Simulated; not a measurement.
# CH₃AlBrF: one molecule under many settings, part 2 of 2

Gaussian basis; the settings change from run to run. Earlier steps stand in the parts before.

## 7. BLYP/6-31G

This run has D3(BJ) dispersion, high accuracy.

Contents of in.yaml:

```yaml
crystal:
  periodic: [false, false, false]
  atoms:
    - {symbol: F, position_ang: [-0.869801, 1.546967, 0.579166]}
    - {symbol: C, position_ang: [0.096913, 0.559599, 0.735875]}
    - {symbol: Al, position_ang: [0.096562, -0.766410, -0.729164]}
    - {symbol: Br, position_ang: [-1.386534, -0.559293, -2.406856]}
    - {symbol: H, position_ang: [-0.070889, 0.069199, 1.704603]}
    - {symbol: H, position_ang: [1.076229, 1.051204, 0.815454]}
    - {symbol: H, position_ang: [1.118621, -1.969364, -0.744778]}
basis:
  gaussian: {orbitals: 6-31G}
hamiltonian: {xc: {name: BLYP}, dispersion: d3bj}
accuracy: high
output: {forces: true}
```

Started as:

```
dft run in.yaml --threads 2 --pin off --events-out ev --progress --plain --max-ram 4352MiB
```

What it wrote:

```text
Functional definition: BLYP
  name "BLYP"
  cite "Becke, Phys. Rev. A 38, 3098 (1988) doi:10.1103/PhysRevA.38.3098"
  cite "Lee, Yang & Parr, Phys. Rev. B 37, 785 (1988) doi:10.1103/PhysRevB.37.785"
  parameter beta = 0.0042
  parameter a = 0.04918
  parameter b = 0.132
  parameter c = 0.2533
  parameter d = 0.349
  exchange = b88_x(beta = beta)
  correlation = lyp_c(a = a, b = b, c = c, d = d)
1348 factors; integrals over basis functions are off by at most 5.9e-9 eV
mean field evaluation 1: about -80430.6848 eV, gradient 4.0e1 eV
mean field evaluation 2: about -80425.5814 eV, gradient 5.7e1 eV
mean field evaluation 4: about -80434.7770 eV, gradient 2.0e0 eV
mean field evaluation 8: about -80434.7767 eV, gradient 6.4e-2 eV
mean field evaluation 16: about -80434.7767 eV, gradient 1.0e-6 eV
mean field -80434.77670450 eV, -2955.9235232406 hartree, gradient 4.6e-8 eV, S^2 0.000000; 0 other end points of the search recorded, 0 dependent functions left out
the calculation of the forces begins
reference -80434.77675762 eV, -2955.9235251928 hartree; 33, 33 occupied and 33, 33 virtual orbitals, 1348 factors
Total energy: -80435.05750727 eV, -2955.9338425522 hartree
Atom 0 at    -0.869801     1.546967     0.579166 Å, force    -1.766487     1.761522    -0.333242 eV/Å
Atom 1 at     0.096913     0.559599     0.735875 Å, force     1.215801    -1.116384     0.336259 eV/Å
Atom 2 at     0.096562    -0.766410    -0.729164 Å, force     0.740446    -0.226246     0.700876 eV/Å
Atom 3 at    -1.386534    -0.559293    -2.406856 Å, force    -0.874238     0.117838    -0.993415 eV/Å
Atom 4 at    -0.070889     0.069199     1.704603 Å, force     0.042362    -0.291577     0.322283 eV/Å
Atom 5 at     1.076229     1.051204     0.815454 Å, force     0.434185     0.043582     0.018434 eV/Å
Atom 6 at     1.118621    -1.969364    -0.744778 Å, force     0.207931    -0.288735    -0.051193 eV/Å
Dipole moment:     0.453448    -0.213031     0.349005 e Å
```

Run time: 2.3 s. Hardware: 2 threads of INTEL XEON PLATINUM 8581C at 2.30GHz, shared host.

Largest force 2.517 eV/Å, dipole 2.93 D.

## 8. B2GP-PLYP/pcseg-2

This run has a grid of angular degree 47, the search for lower states set to off.

in.yaml, as its differences from that of step 7:

```diff
@@ -11,5 +11,5 @@
 basis:
-  gaussian: {orbitals: 6-31G}
-hamiltonian: {xc: {name: BLYP}, dispersion: d3bj}
-accuracy: high
+  gaussian: {orbitals: pcseg-2, final_grid: {core_spheres: 20, valence_spheres: 16, degree: 47}}
+hamiltonian: {xc: {name: B2GP-PLYP}}
+scf: {lower_state_search: off}
 output: {forces: true}
```

Launched as before.

What it wrote:

```text
Functional definition: B2GP-PLYP
  name "B2GP-PLYP"
  cite "Karton, Tarnopolsky, Lamère, Schatz & Martin, J. Phys. Chem. A 112, 12868 (2008) doi:10.1021/jp801805p"
  cite "Becke, Phys. Rev. A 38, 3098 (1988) doi:10.1103/PhysRevA.38.3098"
  cite "Lee, Yang & Parr, Phys. Rev. B 37, 785 (1988) doi:10.1103/PhysRevB.37.785"
  parameter a = 0.65
  parameter c = 0.36
  exchange = (1 - a)*b88_x + a*exact_x
  correlation = (1 - c)*lyp_c + c*(mp2_os + mp2_ss)
these checks for a lower state are left out or cut short: starts, cluster_reference, orbital_swaps, neighbouring_geometries, increment
1105 factors; integrals over basis functions are off by at most 1.0e-3 eV
mean field evaluation 1: about -80418.0181 eV, gradient 2.8e1 eV
mean field evaluation 2: about -80418.1257 eV, gradient 2.8e1 eV
mean field evaluation 4: about -80419.8760 eV, gradient 2.7e0 eV
mean field evaluation 8: about -80419.8920 eV, gradient 4.3e-2 eV
mean field evaluation 16: about -80419.8920 eV, gradient 9.0e-6 eV
mean field -80419.89201434 eV, -2955.3765209664 hartree, gradient 9.2e-6 eV, S^2 0.000000; 0 other end points of the search recorded, 0 dependent functions left out
16 core orbitals not correlated: weight in the atoms' cores, before any rotation towards them, 1.000 or more for the frozen orbitals, at most 0.000 for the correlated occupied ones
reference -80419.89214024 eV, -2955.3765255932 hartree; 17, 17 occupied and 146, 146 virtual orbitals, 1105 factors
second order -21.83736032 eV of doubles, -0.00000000 eV of singles
the calculation of the forces begins
Total energy: -80427.75358996 eV, -2955.6654285416 hartree
Atom 0 at    -0.869801     1.546967     0.579166 Å, force    -0.155746     0.168971    -0.014019 eV/Å
Atom 1 at     0.096913     0.559599     0.735875 Å, force     0.358858    -0.243742     0.194233 eV/Å
Atom 2 at     0.096562    -0.766410    -0.729164 Å, force     0.068094    -0.118277    -0.044940 eV/Å
Atom 3 at    -1.386534    -0.559293    -2.406856 Å, force     0.036885    -0.010624     0.035986 eV/Å
Atom 4 at    -0.070889     0.069199     1.704603 Å, force     0.024400     0.119877    -0.183116 eV/Å
Atom 5 at     1.076229     1.051204     0.815454 Å, force    -0.206025    -0.077460    -0.004606 eV/Å
Atom 6 at     1.118621    -1.969364    -0.744778 Å, force    -0.126466     0.161254     0.016461 eV/Å
Dipole moment:     0.408053    -0.234528     0.266950 e Å
Checks for a lower state left out: starts, cluster_reference, orbital_swaps, neighbouring_geometries, increment
```

Run time: 12 s. Hardware: 2 threads of INTEL XEON PLATINUM 8581C at 2.30GHz, shared host; peak memory 0.59 GiB.

Largest force 0.475 eV/Å, dipole 2.60 D.

## 9. BLYP/aug-cc-pVTZ

Set apart from the defaults: charge -1, multiplicity 2, D4 dispersion.

in.yaml, as its differences from that of step 8:

```diff
@@ -11,5 +11,6 @@
 basis:
-  gaussian: {orbitals: pcseg-2, final_grid: {core_spheres: 20, valence_spheres: 16, degree: 47}}
-hamiltonian: {xc: {name: B2GP-PLYP}}
-scf: {lower_state_search: off}
+  gaussian: {orbitals: aug-cc-pVTZ}
+total_charge: -1
+magnetization: {spin_polarized: true, initial_magnetization: 1}
+hamiltonian: {xc: {name: BLYP}, dispersion: d4}
 output: {forces: true}
```

Same command.

What it wrote:

```text
Functional definition: BLYP
  name "BLYP"
  cite "Becke, Phys. Rev. A 38, 3098 (1988) doi:10.1103/PhysRevA.38.3098"
  cite "Lee, Yang & Parr, Phys. Rev. B 37, 785 (1988) doi:10.1103/PhysRevB.37.785"
  parameter beta = 0.0042
  parameter a = 0.04918
  parameter b = 0.132
  parameter c = 0.2533
  parameter d = 0.349
  exchange = b88_x(beta = beta)
  correlation = lyp_c(a = a, b = b, c = c, d = d)
1386 factors; their error is unknown
mean field evaluation 1: about -80443.7171 eV, gradient 4.0e1 eV
mean field evaluation 2: about -80428.3944 eV, gradient 7.1e1 eV
mean field evaluation 4: about -80450.0639 eV, gradient 6.7e0 eV
mean field evaluation 8: about -80450.4430 eV, gradient 1.5e-1 eV
mean field evaluation 16: about -80450.4141 eV, gradient 3.3e-4 eV
mean field evaluation 32: about -80449.5345 eV, gradient 4.6e0 eV
mean field evaluation 64: about -80450.3786 eV, gradient 1.3e0 eV
mean field -80450.41410624 eV, -2956.4981871549 hartree, gradient 3.2e-6 eV, S^2 0.751836; 10 other end points of the search recorded, 0 dependent functions left out
the calculation of the forces begins
reference -80450.41445129 eV, -2956.4981998354 hartree; 34, 33 occupied and 236, 237 virtual orbitals, 1386 factors
Total energy: -80450.72895301 eV, -2956.5097575606 hartree
Atom 0 at    -0.869801     1.546967     0.579166 Å, force    -1.010736     1.145682    -0.038958 eV/Å
Atom 1 at     0.096913     0.559599     0.735875 Å, force     0.931603    -0.694069     0.437469 eV/Å
Atom 2 at     0.096562    -0.766410    -0.729164 Å, force     0.860454    -0.635549     0.403913 eV/Å
Atom 3 at    -1.386534    -0.559293    -2.406856 Å, force    -0.878821     0.166675    -0.945055 eV/Å
Atom 4 at    -0.070889     0.069199     1.704603 Å, force    -0.084217     0.007050     0.134999 eV/Å
Atom 5 at     1.076229     1.051204     0.815454 Å, force     0.073699     0.140352     0.013439 eV/Å
Atom 6 at     1.118621    -1.969364    -0.744778 Å, force     0.108019    -0.130141    -0.005807 eV/Å
Dipole moment:    -0.628249     0.495017    -0.262192 e Å
```

Wall time 21 s (2 threads of INTEL XEON PLATINUM 8581C at 2.30GHz, shared host); peak memory 0.78 GiB.

Largest force 1.528 eV/Å, ⟨S²⟩ 0.752.

## 10. r2SCAN/x2c-TZVPPall

Options: D3(BJ) dispersion, high accuracy.

in.yaml, as its differences from that of step 9:

```diff
@@ -11,6 +11,4 @@
 basis:
-  gaussian: {orbitals: aug-cc-pVTZ}
-total_charge: -1
-magnetization: {spin_polarized: true, initial_magnetization: 1}
-hamiltonian: {xc: {name: BLYP}, dispersion: d4}
-output: {forces: true}
+  gaussian: {orbitals: x2c-TZVPPall}
+hamiltonian: {xc: {name: r2SCAN}, dispersion: d3bj}
+accuracy: high
```

The command is unchanged.

What it wrote:

```text
Warning: the engine holds no damping parameters fitted to this dispersion correction and functional, so the run takes those fitted to r2scan beside the three-body term, which d3bj leaves out (hamiltonian.dispersion, under Limitations)
Functional definition: r2SCAN
  name "r2SCAN"
  cite "Furness, Kaplan, Ning, Perdew & Sun, J. Phys. Chem. Lett. 11, 8208 (2020) doi:10.1021/acs.jpclett.0c02405"
  cite "Furness, Kaplan, Ning, Perdew & Sun, J. Phys. Chem. Lett. 11, 9248 (2020) doi:10.1021/acs.jpclett.0c03077"
  parent r2scan
  parameter k0 = 0.174
  parameter k1 = 0.065
  parameter a1 = 4.9479
  exchange = r2scan_x(k0 = k0, k1 = k1, a1 = a1)
  correlation = r2scan_c
3172 factors; integrals over basis functions are off by at most 2.8e-8 eV
mean field evaluation 1: about -81330.4867 eV, gradient 4.4e1 eV
mean field evaluation 2: about -81327.0100 eV, gradient 5.5e1 eV
mean field evaluation 4: about -81334.8113 eV, gradient 2.1e0 eV
mean field evaluation 8: about -81334.8181 eV, gradient 2.1e-1 eV
mean field evaluation 16: about -81334.8182 eV, gradient 8.6e-5 eV
mean field -81334.81822649 eV, -2988.9994391035 hartree, gradient 1.0e-8 eV, S^2 0.000000; 0 other end points of the search recorded, 0 dependent functions left out
reference -81334.81822733 eV, -2988.9994391346 hartree; 33, 33 occupied and 161, 161 virtual orbitals, 3172 factors
Total energy: -81334.85355848 eV, -2989.0007375304 hartree
Relativity: scalar
```

It took 9.5 s on 2 threads of INTEL XEON PLATINUM 8581C at 2.30GHz, shared host; peak memory 0.86 GiB.

## 11. All runs side by side

```
              level  charge  multiplicity  geometry  functions  energy (eV)   time
   B2PLYP/def2-TZVP       0             1   relaxed        165   -80433.007  6.5 s
  rPW86-PBE/pcseg-2       0             1    shaken        179   -80485.401  1.8 s
revPBE0/aug-pcseg-2      -1             2   relaxed        270   -80442.876   32 s
  r2SCANh/def2-SVPD       1             2   relaxed        132   -80421.075   12 s
   r2SCAN0/def2-SVP       0             1    shaken         93   -80430.260  1.4 s
         BLYP/6-31G       0             1   relaxed         66   -80435.058  2.3 s
  B2GP-PLYP/pcseg-2       0             1   relaxed        179   -80427.754   12 s
   BLYP/aug-cc-pVTZ      -1             2   relaxed        270   -80450.729   21 s
r2SCAN/x2c-TZVPPall       0             1   relaxed        194   -81334.854  9.5 s
```

## 12. Results

The summary covers parts 1 to 2.

| quantity | value |
| --- | --- |
| runs | 9 |
| quickest | r2SCAN0/def2-SVP, 1.4 s |
| slowest | revPBE0/aug-pcseg-2, 32 s |
| spread of total energies, same state and geometry | 907.1 eV |
| dipole, same state and geometry | 2.40 to 2.93 D |

In words: revPBE0/aug-pcseg-2 took 24 times as long as r2SCAN0/def2-SVP. The jobs differ in tasks and options as well as level. The totals spread over 907 eV; they can't be compared across methods or bases. Some of these runs are scalar-relativistic and others not, which shifts the totals of all-electron atoms past neon by eV; core potentials, where a basis has them, take the core out of the total altogether. At the PBE0-D4/def2-TZVP geometry and in the same state, runs without warnings or point charges leave forces up to 2.52 eV/Å (BLYP/6-31G), against 11.1 eV/Å where the atoms were moved. At that geometry and state the dipole changes by 22 % between the lowest and highest value.

Hardware for the timed runs behind this: 2 threads of Intel Xeon Platinum 8581C. The machines were shared, and the program was a development build.
